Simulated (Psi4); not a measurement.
**BrCl (bromine chloride) at B3LYP/def2-TZVPPD**

What is the vertical electron affinity of BrCl (bromine chloride) at B3LYP/def2-TZVPPD? 

The calculation is run with Psi4 1.11.

10 further runs of the same task are left out: 7 that didn't finish, 3 set aside as unsound or not needed.

**Measured values to compare with.**

NIST CCCBDB quotes, for the gas: dipole moment 0.52 D.

How close the calculation comes is told below.

### 1 The molecule

The species is BrCl (2 atoms), meant as a singlet with charge 0. SMILES: `ClBr`. Geometry: the measured bond length.

Bond lengths: Cl1–Br2 2.136 Å.

### 2 Energy and forces at B3LYP/def2-TZVPPD

File run_ase.py:

```python
import numpy as np
from ase.calculators.psi4 import Psi4
from ase import Atoms

atoms = Atoms(['Cl', 'Br'], positions=[
    [0.000000, 0.000000, 0.000000],
    [0.000000, 0.000000, 2.136065],
])
calc = Psi4(atoms=atoms, method='b3lyp', basis='def2-TZVPPD', memory='1600MB', num_threads=1, charge=0, multiplicity=1, label='calc')
calc.psi4.set_options({'puream': True, 'e_convergence': 1e-09, 'd_convergence': 1e-08, 'scf_type': 'pk', 'dft_radial_points': 99, 'dft_spherical_points': 590})
atoms.calc = calc

forces = atoms.get_forces()
print(f'energy: {atoms.get_potential_energy():.6f} eV')
print('forces / eV A^-1')
print(np.round(forces, 5))
```

On the command line:

```console
$ python run_ase.py
```

calc.dat, shortened:

```text
[...]
  Running in c1 symmetry.
[...]
  Nuclear repulsion =  147.402087646513593
[...]
  Multiplicity = 1
[...]
  Nalpha       = 26
  Nbeta        = 26
[...]
    Number of basis functions: 108
[...]
   @RKS iter   1: -3034.09064352280757   -1.24236e+00   1.39641e-02 ADIIS/DIIS
[...]
   @RKS iter  10: -3034.39262255323820   -5.50244e-11   8.06559e-09 DIIS
[...]
    Orbital Energies [Eh]
    ---------------------
    Doubly Occupied:
       1A   -482.912187     2A   -101.570391     3A    -62.558599
       4A    -56.376435     5A    -56.370623     6A    -56.370623
       7A     -9.500320     8A     -8.748518     9A     -7.264445
      10A     -7.252029    11A     -7.252029    12A     -6.582563
      13A     -6.564380    14A     -6.564380    15A     -2.695986
      16A     -2.690913    17A     -2.690913    18A     -2.676473
      19A     -2.676473    20A     -0.901226    21A     -0.754403
      22A     -0.455005    23A     -0.392697    24A     -0.392697
      25A     -0.299028    26A     -0.299028
[...]
  @RKS Final Energy: -3034.39262255323820
   => Energetics <=
    Nuclear Repulsion Energy =            147.4020876465135927
    One-Electron Energy =               -4510.3023058899234456
    Two-Electron Energy =                1424.6826516533146787
    DFT Exchange-Correlation Energy =     -96.1750559631434072
    Empirical Dispersion Energy =           0.0000000000000000
    VV10 Nonlocal Energy =                  0.0000000000000000
    Total Energy =                      -3034.3926225532381977
[...]
 Multipole Moments:
 ------------------------------------------------------------------------------------
     Multipole            Electronic (a.u.)      Nuclear  (a.u.)        Total (a.u.)
 ------------------------------------------------------------------------------------
 L = 1.  Multiply by 2.5417464519 to convert [e a0] to [Debye]
 Dipole X            :         -0.0000000            0.0000000           -0.0000000
 Dipole Y            :         -0.0000000            0.0000000           -0.0000000
 Dipole Z            :          4.3516147           -4.1717849            0.1798298
 Magnitude           :                                                    0.1798298
[...]
  -Total Gradient:
     Atom            X                  Y                   Z
    ------   -----------------  -----------------  -----------------
       1       -0.000000000000     0.000000000000     0.009088436628
       2        0.000000000001     0.000000000001    -0.009094277569
[...]
```

On the terminal:

```text
energy: -82570.029002 eV
forces / eV A^-1
[[ 0.      -0.      -0.46735]
 [-0.      -0.       0.46765]]
```

Wall time 47 s (1 thread of AMD EPYC, shared host); peak memory 0.63 GiB.

### 3 The doublet anion at the same level

File input.json:

```json
{
 "schema_name": "qcschema_input",
 "schema_version": 1,
 "molecule": {
  "schema_name": "qcschema_molecule",
  "schema_version": 2,
  "symbols": ["Cl", "Br"],
  "geometry": [0.0, 0.0, 0.0, 0.0, 0.0, 4.03657783],
  "molecular_charge": -1,
  "molecular_multiplicity": 2,
  "fix_symmetry": "c1",
  "fix_com": true,
  "fix_orientation": true
 },
 "driver": "gradient",
 "model": {
  "method": "b3lyp",
  "basis": "def2-TZVPPD"
 },
 "keywords": {
  "reference": "uks",
  "puream": true,
  "e_convergence": 1e-09,
  "d_convergence": 1e-08,
  "scf_type": "pk",
  "dft_radial_points": 99,
  "dft_spherical_points": 590,
  "maxiter": 100
 }
}
```

On the command line:

```console
$ psi4 --qcschema input.json -n 1 --memory 1600MB
```

stdout, shortened:

```text
[...]
  Running in c1 symmetry.
[...]
  Nuclear repulsion =  147.402087872042841
[...]
  Multiplicity = 2
[...]
  Nalpha       = 27
  Nbeta        = 26
[...]
    Number of basis functions: 108
[...]
   @UKS iter   1: -3033.99594023856525   -1.14766e+00   1.50095e-02 ADIIS/DIIS
[...]
   @UKS iter  12: -3034.43848838585836   -3.41061e-11   6.87576e-09 DIIS
[...]
   @S^2 Observed:                7.520280615E-01
[...]
  @UKS Final Energy: -3034.43848838585836
   => Energetics <=
    Nuclear Repulsion Energy =            147.4020878720428414
    One-Electron Energy =               -4524.0555577127715878
    Two-Electron Energy =                1438.6186061401544976
    DFT Exchange-Correlation Energy =     -96.4036246852844698
    Empirical Dispersion Energy =           0.0000000000000000
    VV10 Nonlocal Energy =                  0.0000000000000000
    Total Energy =                      -3034.4384883858583635
[...]
 Multipole Moments:
 ------------------------------------------------------------------------------------
     Multipole            Electronic (a.u.)      Nuclear  (a.u.)        Total (a.u.)
 ------------------------------------------------------------------------------------
 L = 1.  Multiply by 2.5417464519 to convert [e a0] to [Debye]
 Dipole X            :         -0.0000000            0.0000000           -0.0000000
 Dipole Y            :         -0.0000000            0.0000000           -0.0000000
 Dipole Z            :       -143.5533699          141.2802240           -2.2731459
 Magnitude           :                                                    2.2731459
[...]
  -Total Gradient:
     Atom            X                  Y                   Z
    ------   -----------------  -----------------  -----------------
       1        0.000000000001     0.000000000000     0.132199474782
       2        0.000000000002    -0.000000000000    -0.132205219251
[...]
```

The result, in JSON:

```text
{
 "driver": "gradient",
 "model": {
  "method": "b3lyp",
  "basis": "def2-TZVPPD"
 },
 "success": true,
 "return_result": [1.2488501294096457e-12, 2.064959395881906e-13, 0.13219947478194766, 2.2850790321030706e-12, -3.0407599797560406e-13, -0.13220521925147327],
 "properties": {
  "calcinfo_nbasis": 108,
  "calcinfo_nmo": 108,
  "calcinfo_nalpha": 27,
  "calcinfo_nbeta": 26,
  "calcinfo_natom": 2,
  "nuclear_repulsion_energy": 147.40208787204284,
  "return_energy": -3034.4384883858584,
  "return_gradient": [1.2488501294096457e-12, 2.064959395881906e-13, 0.13219947478194766, 2.2850790321030706e-12, -3.0407599797560406e-13, -0.13220521925147327],
  "scf_one_electron_energy": -4524.055557712772,
  "scf_two_electron_energy": 1438.6186061401545,
  "scf_xc_energy": -96.40362468528447,
  "scf_dipole_moment": [-8.072606941430647e-10, -2.5253245273503155e-10, -2.2731458536882485],
  "scf_total_energy": -3034.4384883858584,
  "scf_total_gradient": [1.2488501294096457e-12, 2.064959395881906e-13, 0.13219947478194766, 2.2850790321030706e-12, -3.0407599797560406e-13, -0.13220521925147327],
  "scf_iterations": 12
 }
}
```

Wall time 79 s (1 thread of AMD EPYC, shared host); peak memory 0.59 GiB.

### 4 Summary of results

At B3LYP/def2-TZVPPD:

| quantity | value |
| --- | --- |
| singlet BrCl: total energy | -3034.39262 Eh |
| singlet BrCl: dipole moment | 0.46 D |
| singlet BrCl: HOMO energy | -8.14 eV |
| singlet BrCl: LUMO energy | -3.68 eV |
| singlet BrCl: HOMO–LUMO gap | 4.46 eV |
| singlet BrCl: largest force on an atom | 0.468 eV/Å |
| doublet anion: total energy | -3034.43849 Eh |
| doublet anion: HOMO energy (highest over α and β) | 1.01 eV |
| doublet anion: LUMO energy (lowest over α and β) | 2.97 eV |
| doublet anion: ⟨S²⟩ | 0.752 |
| doublet anion: largest force on an atom | 6.798 eV/Å |
| vertical electron affinity (to the doublet anion) | 1.248 eV |

In words: At fixed nuclei the extra electron is bound by 1.25 eV (120 kJ/mol). The largest force (singlet BrCl) is 0.47 eV/Å: the shape isn't a stationary point for this species at this level. At B3LYP/def2-TZVPPD: Experiment gives 0.52 D for the dipole moment (NIST CCCBDB), so the computed value is 0.06 D (12 %) too low. The HOMO (doublet anion) lies at positive energy, 1.01 eV; only total energies tell whether the electron is bound.
